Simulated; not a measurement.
# Si4As3: what a guessed cell relaxes into, part 2 of 3

Aim: relax a trial structure of Si4As3 and see where it ends.

DFT PBE, scalar-relativistic, plane waves, PAW. Earlier steps stand in the parts before.

## (3) A loose first relaxation

input.yaml

```yaml
crystal:
  lattice:
    - [5.29610981, 0.0, 0.0]
    - [0.0, 5.29610981, 0.0]
    - [0.0, 0.0, 5.29610981]
  atoms:
    - { symbol: Si, position: [0.245687, 0.245687, 0.754313] }
    - { symbol: Si, position: [0.754313, 0.754313, 0.754313] }
    - { symbol: Si, position: [0.245687, 0.754313, 0.245687] }
    - { symbol: Si, position: [0.754313, 0.245687, 0.245687] }
    - { symbol: As, position: [0.0, 0.0, 0.5] }
    - { symbol: As, position: [0.5, 0.0, 0.0] }
    - { symbol: As, position: [0.0, 0.5, 0.0] }
basis:
  ecutwfc: 420
kpoints:
  mp_grid: { grid: [4, 4, 4] }
hamiltonian:
  xc: pbe
scf:
  occupations: { method: gaussian, width: 0.1 }
  lower_state_search: "off"
output:
  forces: true
  stress: true
  eigenvalues: true
relax:
  adjacent_minimum: "off"
  f_tol: 0.04
  max_steps: 70
  cell: { stress_tol: 0.4 }
```

Command:

```sh
$ dft run input.yaml --threads 1 --pin off --max-ram 2560MiB --backend cpu --events-out ev --progress --plain --runs-dir out
```

Standard output:

```text
Warning: RAYON_NUM_THREADS=1 ignored (pool sized by the plan → 1); use --threads N
Engine: dft, aarch64-unknown-linux-gnu
Pseudopotentials: kind: paw
Pseudopotential: Si, paw, valence charge 4, recommended cutoff 420 eV (normal), Si.paw
Pseudopotential: As, paw, valence charge 15, recommended cutoff 420 eV (normal), As.paw
Functional definition: PBE
  parameter kappa = 0.804
  parameter beta = 0.06672455060314922
  exchange = pbe_x(kappa = kappa, mu = beta*pi^2/3)
  correlation = pbe_c(beta = beta)
Crystal: 7 atoms, lattice volume = 148.549 Å³
Basis set: ecut = 420 eV, 2945 PW (Γ), exchange–correlation on 72×72×72 points (8 copies of the dense FFT grid, shifted against one another)
Bands: 38, of which v1, the nominal top of the filled ones, is band 31 counted from 1 (30 counted from 0)
Symmetry: 24 space group operations
Space group: P-43m (ITA 215), of the structure as read, at distance tolerance 5.3e-5 Å
k-points: 10 of 64 (time reversal used)
Non-local potential: Si, projectors of the file, l = 0: 2, l = 1: 2, l = 2: 2
Non-local potential: As, projectors of the file, l = 0: 2, l = 1: 2, l = 2: 3, l = 3: 1
PAW form: soft (Blöchl's): semilocal exchange-correlation on the pseudo side does not see the compensation charge
PAW one-centre angular grid: Si, 110 points (default); XC on 64 Gauss nodes
PAW one-centre angular grid: As, 590 points (default); XC on 64 Gauss nodes
Initial density: superposition of atomic densities (neutral atoms: chi_scale 0, normalization atom), corrected by the library's trained network
Initial wavefunctions: pseudopotential atomic-orbital guess
Functional: x = pbe(κ = 0.804, μ = 0.2195149727645171), c = pbe(β = 0.06672455060314922)
SCF iter   1: F=—  HF=-17105.976679 eV  |F-HF|=—  |Δ(HF+E_count)|=         —  Δρ=3.20e-3  dr2=2.53e-2  ethr=1.77e-3  ⟨swp⟩=7.4  Hψ=1668  notcnv=0
preconditioner: auto → Kerker (q_TF=auto, 2.352 Å⁻¹)  [metal: Δε(μ)=0.060 eV  Ē_g=8.619 eV  σ=0.100 eV  W_gap=0.32  n_scr=26 (ndim 8)  ℏωp=17.0 eV  f_vac=0.000  D(μ)=8.53/eV (n_scr^D=80)]
SCF iter   2: F=—  HF=-17105.974019 eV  |F-HF|=—  |Δ(HF+E_count)|=   2.66e-3  Δρ=1.86e-3  dr2=9.00e-3  ethr=4.15e-5  ⟨swp⟩=1.4  Hψ=467  notcnv=0
SCF iter   3: F=—  HF=-17105.973588 eV  |F-HF|=—  |Δ(HF+E_count)|=   4.32e-4  Δρ=5.01e-4  dr2=8.46e-4  ethr=1.47e-5  ⟨swp⟩=3.0  Hψ=698  notcnv=0
SCF iter   4: F=—  HF=-17105.973208 eV  |F-HF|=—  |Δ(HF+E_count)|=   3.79e-4  Δρ=2.86e-4  dr2=3.41e-4  ethr=1.39e-6  ⟨swp⟩=2.0  Hψ=637  notcnv=0
SCF iter   5: F=—  HF=-17105.973256 eV  |F-HF|=—  |Δ(HF+E_count)|=   4.77e-5  Δρ=1.47e-4  dr2=4.38e-5  ethr=5.60e-7  ⟨swp⟩=2.1  Hψ=431  notcnv=0
SCF iter   6: F=—  HF=-17105.973401 eV  |F-HF|=—  |Δ(HF+E_count)|=   1.45e-4  Δρ=2.52e-5  dr2=1.06e-6  ethr=7.18e-8  ⟨swp⟩=2.0  Hψ=498  notcnv=0
SCF iter   7: F=-17105.973402 eV  HF=-17105.973402 eV  |F-HF|=1.47e-8  |Δ(HF+E_count)|=   5.24e-7  Δρ=5.59e-6  dr2=4.94e-8  ethr=1.64e-10  ⟨swp⟩=7.4  Hψ=1650  notcnv=0
SCF 1 converged in 7 iterations: F = -17105.973402 eV  dr2 = 4.94e-8
relax step   1: F+E_penalty+E_count = -17105.97340170 eV  Δ(F+E_penalty+E_count) = +0.000e0 eV  max|allowed force component| = 1.865e0 eV/Å  Δτ_max = 0.0000 Å  P = +13.102 GPa  Ω = 148.549 Å³  (7 SCF iters, dr2 threshold 1.00e-7 eV, accepted)
Crystal: 7 atoms, lattice volume = 152.077 Å³
Initial density: handed on by an earlier stage of this run
Initial wavefunctions: those handed on with the density
iter 1 solved again at ethr=1.36e-4 eV; its pass at ethr=3.10e-3 eV (dr2=8.31e-2 eV) is discarded
SCF iter   1: F=—  HF=-17108.497319 eV  |F-HF|=—  |Δ(HF+E_count)|=         —  Δρ=5.70e-3  dr2=8.47e-2  ethr=1.36e-4  ⟨swp⟩=1.0  Hψ=1970  notcnv=0
preconditioner: auto → Kerker (q_TF=auto, 2.343 Å⁻¹)  [metal: Δε(μ)=0.025 eV  Ē_g=8.364 eV  σ=0.100 eV  W_gap=0.14  n_scr=26 (ndim 8)  ℏωp=16.8 eV  f_vac=0.000  D(μ)=8.35/eV (n_scr^D=80)]
SCF iter   2: F=—  HF=-17108.484186 eV  |F-HF|=—  |Δ(HF+E_count)|=   1.31e-2  Δρ=3.52e-3  dr2=3.92e-2  ethr=1.36e-4  ⟨swp⟩=1.0  Hψ=380  notcnv=0
SCF iter   3: F=—  HF=-17108.474060 eV  |F-HF|=—  |Δ(HF+E_count)|=   1.01e-2  Δρ=6.59e-4  dr2=2.22e-3  ethr=6.42e-5  ⟨swp⟩=2.0  Hψ=509  notcnv=0
SCF iter   4: F=—  HF=-17108.473736 eV  |F-HF|=—  |Δ(HF+E_count)|=   3.24e-4  Δρ=3.85e-4  dr2=5.65e-4  ethr=3.64e-6  ⟨swp⟩=2.0  Hψ=691  notcnv=0
SCF iter   5: F=—  HF=-17108.473539 eV  |F-HF|=—  |Δ(HF+E_count)|=   1.97e-4  Δρ=1.96e-4  dr2=1.17e-4  ethr=9.27e-7  ⟨swp⟩=2.0  Hψ=674  notcnv=0
SCF iter   6: F=—  HF=-17108.473570 eV  |F-HF|=—  |Δ(HF+E_count)|=   3.06e-5  Δρ=4.40e-5  dr2=4.22e-6  ethr=1.92e-7  ⟨swp⟩=2.0  Hψ=502  notcnv=0
SCF iter   7: F=-17108.473575 eV  HF=-17108.473575 eV  |F-HF|=1.78e-7  |Δ(HF+E_count)|=   4.97e-6  Δρ=1.30e-5  dr2=4.16e-7  ethr=1.15e-9  ⟨swp⟩=7.8  Hψ=1701  notcnv=0
SCF 2 converged in 7 iterations: F = -17108.473575 eV  dr2 = 4.16e-7
relax step   2: F+E_penalty+E_count = -17108.47357492 eV  Δ(F+E_penalty+E_count) = -2.500e0 eV  max|allowed force component| = 1.382e0 eV/Å  Δτ_max = 0.1948 Å  P = +4.783 GPa  Ω = 152.077 Å³  energy of the carried Pulay correction = -4.746e-4 eV  (7 SCF iters, dr2 threshold 7.00e-7 eV, accepted)
Crystal: 7 atoms, lattice volume = 150.766 Å³
iter 1 solved again at ethr=1.95e-4 eV; its pass at ethr=3.10e-3 eV (dr2=1.19e-1 eV) is discarded
SCF iter   1: F=—  HF=-17109.751470 eV  |F-HF|=—  |Δ(HF+E_count)|=         —  Δρ=7.46e-3  dr2=1.18e-1  ethr=1.95e-4  ⟨swp⟩=1.0  Hψ=1835  notcnv=0
preconditioner: auto → Kerker (q_TF=auto, 2.346 Å⁻¹)  [metal: Δε(μ)=0.106 eV  Ē_g=8.172 eV  σ=0.100 eV  W_gap=0.44  n_scr=26 (ndim 8)  ℏωp=16.8 eV  f_vac=0.002  D(μ)=5.63/eV (n_scr^D=32)]
SCF iter   2: F=—  HF=-17109.736934 eV  |F-HF|=—  |Δ(HF+E_count)|=   1.45e-2  Δρ=4.67e-3  dr2=4.70e-2  ethr=1.94e-4  ⟨swp⟩=1.0  Hψ=380  notcnv=0
SCF iter   3: F=—  HF=-17109.728110 eV  |F-HF|=—  |Δ(HF+E_count)|=   8.82e-3  Δρ=6.60e-4  dr2=1.84e-3  ethr=7.71e-5  ⟨swp⟩=2.0  Hψ=476  notcnv=0
SCF iter   4: F=—  HF=-17109.728056 eV  |F-HF|=—  |Δ(HF+E_count)|=   5.46e-5  Δρ=3.63e-4  dr2=4.77e-4  ethr=3.02e-6  ⟨swp⟩=2.1  Hψ=683  notcnv=0
SCF iter   5: F=—  HF=-17109.727827 eV  |F-HF|=—  |Δ(HF+E_count)|=   2.29e-4  Δρ=2.18e-4  dr2=1.89e-4  ethr=7.83e-7  ⟨swp⟩=2.0  Hψ=676  notcnv=0
SCF iter   6: F=—  HF=-17109.727871 eV  |F-HF|=—  |Δ(HF+E_count)|=   4.43e-5  Δρ=6.20e-5  dr2=1.13e-5  ethr=3.10e-7  ⟨swp⟩=2.0  Hψ=533  notcnv=0
SCF iter   7: F=-17109.727875 eV  HF=-17109.727874 eV  |F-HF|=5.68e-7  |Δ(HF+E_count)|=   3.56e-6  Δρ=1.65e-5  dr2=5.22e-7  ethr=1.15e-9  ⟨swp⟩=5.2  Hψ=1920  notcnv=0
SCF 3 converged in 7 iterations: F = -17109.727875 eV  dr2 = 5.22e-7
relax step   3: F+E_penalty+E_count = -17109.72787505 eV  Δ(F+E_penalty+E_count) = -1.254e0 eV  max|allowed force component| = 4.725e-1 eV/Å  Δτ_max = 0.1948 Å  P = -1.196 GPa  Ω = 150.766 Å³  energy of the carried Pulay correction = -2.996e-4 eV  (7 SCF iters, dr2 threshold 7.00e-7 eV, accepted)
Crystal: 7 atoms, lattice volume = 149.580 Å³
iter 1 solved again at ethr=1.55e-6 eV; its pass at ethr=3.10e-3 eV (dr2=9.46e-4 eV) is discarded
SCF iter   1: F=—  HF=-17109.799456 eV  |F-HF|=—  |Δ(HF+E_count)|=         —  Δρ=8.07e-4  dr2=9.29e-4  ethr=1.55e-6  ⟨swp⟩=3.2  Hψ=1939  notcnv=0
preconditioner: auto → Kerker (q_TF=auto, 2.349 Å⁻¹)  [metal: Δε(μ)=0.024 eV  Ē_g=8.154 eV  σ=0.100 eV  W_gap=0.13  n_scr=26 (ndim 8)  ℏωp=16.9 eV  f_vac=0.001  D(μ)=5.31/eV (n_scr^D=32)]
SCF iter   2: F=—  HF=-17109.799387 eV  |F-HF|=—  |Δ(HF+E_count)|=   6.88e-5  Δρ=5.08e-4  dr2=3.82e-4  ethr=1.52e-6  ⟨swp⟩=1.0  Hψ=380  notcnv=0
SCF iter   3: F=—  HF=-17109.799264 eV  |F-HF|=—  |Δ(HF+E_count)|=   1.23e-4  Δρ=4.07e-5  dr2=3.71e-6  ethr=6.27e-7  ⟨swp⟩=2.1  Hψ=501  notcnv=0
SCF iter   4: F=—  HF=-17109.799265 eV  |F-HF|=—  |Δ(HF+E_count)|=   1.02e-6  Δρ=1.48e-5  dr2=9.04e-7  ethr=1.15e-9  ⟨swp⟩=7.2  Hψ=1766  notcnv=0
SCF iter   5: F=-17109.799265 eV  HF=-17109.799265 eV  |F-HF|=6.55e-8  |Δ(HF+E_count)|=   7.00e-8  Δρ=7.81e-6  dr2=2.83e-7  ethr=1.15e-9  ⟨swp⟩=4.0  Hψ=1194  notcnv=0
SCF 4 converged in 5 iterations: F = -17109.799265 eV  dr2 = 2.83e-7
relax step   4: F+E_penalty+E_count = -17109.79926485 eV  Δ(F+E_penalty+E_count) = -7.139e-2 eV  max|allowed force component| = 4.090e-1 eV/Å  Δτ_max = 0.0202 Å  P = -1.331 GPa  Ω = 149.580 Å³  energy of the carried Pulay correction = -1.398e-4 eV  (5 SCF iters, dr2 threshold 7.00e-7 eV, accepted)
Crystal: 7 atoms, lattice volume = 135.995 Å³
Basis set: ecut = 420 eV, 2601 PW (Γ), exchange–correlation on 72×72×72 points (8 copies of the dense FFT grid, shifted against one another)
iter 1 solved again at ethr=1.05e-4 eV; its pass at ethr=3.10e-3 eV (dr2=6.41e-2 eV) is discarded
SCF iter   1: F=—  HF=-17110.087958 eV  |F-HF|=—  |Δ(HF+E_count)|=         —  Δρ=7.15e-3  dr2=6.72e-2  ethr=1.05e-4  ⟨swp⟩=1.4  Hψ=2017  notcnv=0
preconditioner: auto → Resta (q_TF=auto, 2.387 Å⁻¹)  ε∞=5.5  [insulator: Δε(μ)=0.165 eV  Ē_g=8.335 eV  σ=0.100 eV  W_gap=0.67  n_scr=26 (ndim 8)  ℏωp=17.7 eV  f_vac=0.001  D(μ)=4.44/eV (n_scr^D=26)  ε∞_Penn≈5.5]
SCF iter   2: F=—  HF=-17110.082223 eV  |F-HF|=—  |Δ(HF+E_count)|=   5.74e-3  Δρ=4.11e-3  dr2=1.86e-2  ethr=1.05e-4  ⟨swp⟩=1.0  Hψ=380  notcnv=0
SCF iter   3: F=—  HF=-17110.081270 eV  |F-HF|=—  |Δ(HF+E_count)|=   9.52e-4  Δρ=6.66e-4  dr2=6.09e-4  ethr=3.04e-5  ⟨swp⟩=2.3  Hψ=525  notcnv=0
SCF iter   4: F=—  HF=-17110.081179 eV  |F-HF|=—  |Δ(HF+E_count)|=   9.13e-5  Δρ=1.64e-4  dr2=4.42e-5  ethr=9.99e-7  ⟨swp⟩=2.0  Hψ=684  notcnv=0
SCF iter   5: F=—  HF=-17110.081177 eV  |F-HF|=—  |Δ(HF+E_count)|=   1.61e-6  Δρ=6.19e-5  dr2=6.32e-6  ethr=7.24e-8  ⟨swp⟩=2.0  Hψ=684  notcnv=0
SCF iter   6: F=-17110.081183 eV  HF=-17110.081183 eV  |F-HF|=1.72e-7  |Δ(HF+E_count)|=   5.76e-6  Δρ=1.04e-5  dr2=2.28e-7  ethr=1.15e-9  ⟨swp⟩=5.8  Hψ=1726  notcnv=0
SCF 5 converged in 6 iterations: F = -17110.081183 eV  dr2 = 2.28e-7
relax step   5: F+E_penalty+E_count = -17110.08118308 eV  Δ(F+E_penalty+E_count) = -2.819e-1 eV  max|allowed force component| = 6.000e-2 eV/Å  Δτ_max = 0.1745 Å  P = +0.473 GPa  Ω = 135.995 Å³  energy of the carried Pulay correction = +1.785e-3 eV  (6 SCF iters, dr2 threshold 7.00e-7 eV, accepted)
Crystal: 7 atoms, lattice volume = 138.197 Å³
Basis set: ecut = 420 eV, 2721 PW (Γ), exchange–correlation on 72×72×72 points (8 copies of the dense FFT grid, shifted against one another)
iter 1 solved again at ethr=8.61e-6 eV; its pass at ethr=3.10e-3 eV (dr2=5.25e-3 eV) is discarded
SCF iter   1: F=—  HF=-17110.087739 eV  |F-HF|=—  |Δ(HF+E_count)|=         —  Δρ=1.32e-3  dr2=5.27e-3  ethr=8.61e-6  ⟨swp⟩=1.7  Hψ=1792  notcnv=0
preconditioner: auto → Kerker (q_TF=auto, 2.381 Å⁻¹)  [metal: Δε(μ)=0.105 eV  Ē_g=8.305 eV  σ=0.100 eV  W_gap=0.48  n_scr=26 (ndim 8)  ℏωp=17.6 eV  f_vac=0.001  D(μ)=4.67/eV (n_scr^D=32)]
SCF iter   2: F=—  HF=-17110.087043 eV  |F-HF|=—  |Δ(HF+E_count)|=   6.96e-4  Δρ=7.85e-4  dr2=1.89e-3  ethr=8.61e-6  ⟨swp⟩=1.0  Hψ=380  notcnv=0
SCF iter   3: F=—  HF=-17110.086693 eV  |F-HF|=—  |Δ(HF+E_count)|=   3.50e-4  Δρ=1.50e-4  dr2=6.44e-5  ethr=3.10e-6  ⟨swp⟩=2.1  Hψ=463  notcnv=0
SCF iter   4: F=—  HF=-17110.086774 eV  |F-HF|=—  |Δ(HF+E_count)|=   8.13e-5  Δρ=8.37e-5  dr2=1.68e-5  ethr=1.06e-7  ⟨swp⟩=2.1  Hψ=681  notcnv=0
SCF iter   5: F=—  HF=-17110.086774 eV  |F-HF|=—  |Δ(HF+E_count)|=   4.01e-7  Δρ=2.86e-5  dr2=3.03e-6  ethr=2.75e-8  ⟨swp⟩=3.0  Hψ=647  notcnv=0
SCF iter   6: F=-17110.086774 eV  HF=-17110.086774 eV  |F-HF|=7.73e-8  |Δ(HF+E_count)|=   5.96e-7  Δρ=8.45e-6  dr2=2.04e-7  ethr=9.19e-10  ⟨swp⟩=6.6  Hψ=1613  notcnv=0
SCF 6 converged in 6 iterations: F = -17110.086774 eV  dr2 = 2.04e-7
relax step   6: F+E_penalty+E_count = -17110.08677438 eV  Δ(F+E_penalty+E_count) = -5.591e-3 eV  max|allowed force component| = 1.197e-2 eV/Å  Δτ_max = 0.0257 Å  P = -0.179 GPa  Ω = 138.197 Å³  energy of the carried Pulay correction = +1.460e-3 eV  (6 SCF iters, dr2 threshold 5.60e-7 eV, accepted)
Initial wavefunctions: pseudopotential atomic-orbital guess (no wavefunctions were taken with the density)
iter 1 solved again at ethr=3.65e-8 eV; its pass at ethr=3.10e-3 eV (dr2=2.22e-5 eV) is discarded
SCF iter   1: F=—  HF=-17110.085719 eV  |F-HF|=—  |Δ(HF+E_count)|=         —  Δρ=3.25e-5  dr2=5.05e-7  ethr=3.65e-8  ⟨swp⟩=3.5  Hψ=2580  notcnv=0
preconditioner: auto → Kerker (q_TF=auto, 2.381 Å⁻¹)  [metal: Δε(μ)=0.108 eV  Ē_g=8.302 eV  σ=0.100 eV  W_gap=0.49  n_scr=26 (ndim 8)  ℏωp=17.6 eV  f_vac=0.001  D(μ)=4.67/eV (n_scr^D=32)]
SCF iter   2: F=—  HF=-17110.085819 eV  |F-HF|=—  |Δ(HF+E_count)|=   1.00e-4  Δρ=2.21e-5  dr2=3.91e-7  ethr=8.27e-10  ⟨swp⟩=2.0  Hψ=684  notcnv=0
SCF iter   3: F=—  HF=-17110.085820 eV  |F-HF|=—  |Δ(HF+E_count)|=   3.41e-7  Δρ=9.90e-6  dr2=1.15e-7  ethr=6.41e-10  ⟨swp⟩=2.4  Hψ=527  notcnv=0
SCF iter   4: F=—  HF=-17110.085820 eV  |F-HF|=—  |Δ(HF+E_count)|=   4.89e-8  Δρ=2.28e-6  dr2=2.05e-8  ethr=1.89e-10  ⟨swp⟩=2.0  Hψ=528  notcnv=0
SCF iter   5: F=-17110.085820 eV  HF=-17110.085820 eV  |F-HF|=2.18e-11  |Δ(HF+E_count)|=   9.02e-9  Δρ=8.78e-7  dr2=2.65e-9  ethr=7.34e-12  ⟨swp⟩=3.6  Hψ=1422  notcnv=0
SCF 7 converged in 5 iterations: F = -17110.085820 eV  dr2 = 2.65e-9
relax step   7: F+E_penalty+E_count = -17110.08581982 eV  Δ(F+E_penalty+E_count) = +9.546e-4 eV  max|allowed force component| = 1.191e-2 eV/Å  Δτ_max = 0.0000 Å  P = -0.190 GPa  Ω = 138.197 Å³  stress off target by 1.90e-1 GPa  SCF on the basis re-selected at this cell (its energy is not comparable with the rows above)  (5 SCF iters)
basis re-selected at this cell: Δ(F+E_penalty+E_count) = +9.546e-4 eV, ΔP = -0.012 GPa vs the last step (what re-selecting the basis moved, of the pressure what is left beyond the Pulay correction that the steps carried, after the strain that the cell walked since its last selection, with what the two solves' SCF thresholds leave and, on support functions, any second-order correction that the steps lacked; it is no measure of the basis error at this ecutwfc). This SCF's stress stands 1.90e-1 GPa from its target on what of the cell is left free (relax.cell.stress_tol is 4.00e-1 GPa) and its largest allowed force component is 1.19e-2 eV/Å (relax.f_tol is 4.00e-2 eV/Å): within both
SCF converged after 5 iterations
Free energy (F): -17110.085820 eV
Harris-Foulkes:  -17110.085820 eV  (|F-HF|=2.18e-11)
Internal energy: -17110.062445 eV  (E = F + TS)
E sigma→0 (E₀):  -17110.074132 eV
Entropy (-TS):   -0.023375 eV (-3.339 meV/atom)
Fermi energy:    8.785067 eV
--- Per-component energies (eV) ---
  E_band       = -710.601749
  E_kinetic    = 467.824406
  E_local      = -6141.459276  (includes V_loc(G=0)·N_el)
  E_nonlocal   = -1908.799716
  E_hartree    = 3304.952499
  E_xc         = -458.126743
  E_vxc        = -424.431810  (∫ρ·V_xc dr)
  E_paw        = -7555.631780  (= ΣΔE_a)
  E_vpaw       = 686.360904  (= ΣTr[D̂ρ^β])
  E_aug_tail   = 0.000046  (compensation charges beyond the density's cutoff)
  E_ewald      = -4818.821881
  E_smearing   = -0.023375  (= −TS)
  E_closure    = 0.000000  (closes the sum)
  Σ components = -17110.085820   (vs F -17110.085820, Δ=0.00e0)
--- Forces (eV/Å), atoms counted from 1 ---
  atom   1  Si     0.01190850     0.01190850    -0.01190850
  atom   2  Si    -0.01190850    -0.01190850    -0.01190850
  atom   3  Si     0.01190850    -0.01190850     0.01190850
  atom   4  Si    -0.01190850     0.01190850     0.01190850
  atom   5  As     0.00000000     0.00000000     0.00000000
  atom   6  As    -0.00000000     0.00000000    -0.00000000
  atom   7  As     0.00000000    -0.00000000     0.00000000
  max |Σ_I F_I| component: 1.62e-16 eV/Å
--- Stress (GPa, compression-positive) ---
       -0.190326      -0.000000       0.000000
       -0.000000      -0.190326       0.000000
        0.000000       0.000000      -0.190326
  P = ⅓ Tr σ = -0.1903 GPa (-1.903 kbar)
--- Band table (eV; the first three rows and the last of 10) ---
  k-point 0: bands = ["-26.9085", "-26.9085", "-26.9085", "-26.8971", "-26.8971", "-26.8937", "-26.8683", "-26.8683", "-26.8683", "-26.8618", "-26.8618", "-26.8618", "-26.8509", "-26.8480", "-26.8480", "-5.0545", "-2.0542", "-2.0542", "0.9008", "0.9008", "0.9008", "1.3999", "5.1776", "5.1776", "5.1776", "6.6992", "6.6992", "6.6992", "7.8283", "7.8283", "9.1541", "9.1541", "9.1541", "10.0358", "10.0358", "10.0358", "11.0146", "11.8034"]
  k-point 1: bands = ["-26.9085", "-26.9085", "-26.9085", "-26.8971", "-26.8967", "-26.8941", "-26.8683", "-26.8674", "-26.8674", "-26.8628", "-26.8628", "-26.8618", "-26.8505", "-26.8484", "-26.8480", "-4.7754", "-2.7651", "-1.9955", "0.4623", "1.0481", "1.0481", "2.9817", "4.3291", "4.7390", "4.7390", "5.9232", "6.5431", "6.5431", "7.7237", "8.6562", "8.6562", "8.7711", "9.5116", "9.6384", "11.0983", "11.0983", "11.3602", "12.8928"]
  k-point 2: bands = ["-26.9085", "-26.9085", "-26.9085", "-26.8971", "-26.8960", "-26.8948", "-26.8684", "-26.8654", "-26.8654", "-26.8648", "-26.8648", "-26.8618", "-26.8499", "-26.8490", "-26.8480", "-4.1240", "-3.7598", "-1.9333", "0.4107", "1.2260", "1.2260", "3.7836", "4.2303", "4.2303", "5.1274", "5.4482", "5.5133", "6.9325", "6.9325", "7.6972", "7.6972", "9.5889", "9.6990", "11.3813", "12.0891", "12.5365", "13.3669", "13.6535"]
  k-point 9: bands = ["-26.9100", "-26.9077", "-26.9077", "-26.8960", "-26.8960", "-26.8960", "-26.8658", "-26.8658", "-26.8658", "-26.8643", "-26.8643", "-26.8643", "-26.8489", "-26.8489", "-26.8489", "-3.0338", "-3.0338", "-3.0338", "-0.3689", "0.5738", "0.5738", "0.5738", "2.7562", "6.9629", "6.9629", "6.9629", "8.1946", "8.1946", "9.4543", "9.4543", "9.4543", "9.6505", "9.6505", "9.6505", "10.8600", "10.9002", "10.9002", "13.0646"]
--- Relaxed structure (6 steps of the walk, 6 accepted, 1 SCFs on fresh bases) ---
  F+E_penalty+E_count = -17110.08581982 eV   max|allowed force component| = 1.191e-2 eV/Å   (the final SCF, on the basis selected at the relaxed cell)
  cell:  # Å, volume = 138.1968 Å³
    - [5.170104840763781, -1.4781512323172032e-32, -1.5471639699720206e-32]
    - [-1.0568540569824957e-32, 5.170104840763781, -4.5997629318257894e-32]
    - [-1.2646943371062979e-32, -4.59976302413686e-32, 5.170104840763781]
  atoms:
    - { symbol: Si, position: [0.30657332519588226, 0.30657332519588226, 0.6934266748041179] }
    - { symbol: Si, position: [0.6934266748041179, 0.6934266748041179, 0.6934266748041179] }
    - { symbol: Si, position: [0.30657332519588226, 0.6934266748041179, 0.30657332519588226] }
    - { symbol: Si, position: [0.6934266748041179, 0.30657332519588226, 0.3065733251958823] }
    - { symbol: As, position: [2.1524499722489465e-18, 1.3101869396297936e-18, 0.5] }
    - { symbol: As, position: [0.5, 1.3101869396297945e-18, 7.486782512170243e-19] }
    - { symbol: As, position: [2.1524499722489485e-18, 0.5, 7.486782512170258e-19] }
```

Wall time 33 s (1 thread of Arm Neoverse V2, shared host); peak memory 0.35 GiB.

Step by step:

```
step  energy from step 1 (eV/cell)  largest force component (eV/Å)  pressure (GPa)  volume (Å³)
   1                        0.0000                          1.8647           13.10       148.55
   2                       -2.5002                          1.3816            4.78       152.08
   3                       -3.7545                          0.4725           -1.20       150.77
   4                       -3.8259                          0.4090           -1.33       149.58
   5                       -4.1078                          0.0600            0.47       135.99
   6                       -4.1134                          0.0120           -0.18       138.20
   7                       -4.1124                          0.0119           -0.19       138.20
```

Step 1 is the start. Step 7 repeats the geometry before it on a plane-wave basis chosen anew for that cell, so its energy need not be comparable with the rows above.

|  | before | after | change |
| --- | --- | --- | --- |
| a (Å) | 5.296 | 5.170 | -2.4 % |
| b (Å) | 5.296 | 5.170 | -2.4 % |
| c (Å) | 5.296 | 5.170 | -2.4 % |
| volume (Å³/atom) | 21.22 | 19.74 | -7.0 % |
| shortest distance (Å) | 2.280 | 2.455 | +7.6 % |
| space group (0.01 Å) | P-43m | P-43m | same |

Forces and stress were held to the start's 24 operations: a distortion of lower symmetry was not tested.

(Continued in part 3 of 3.)
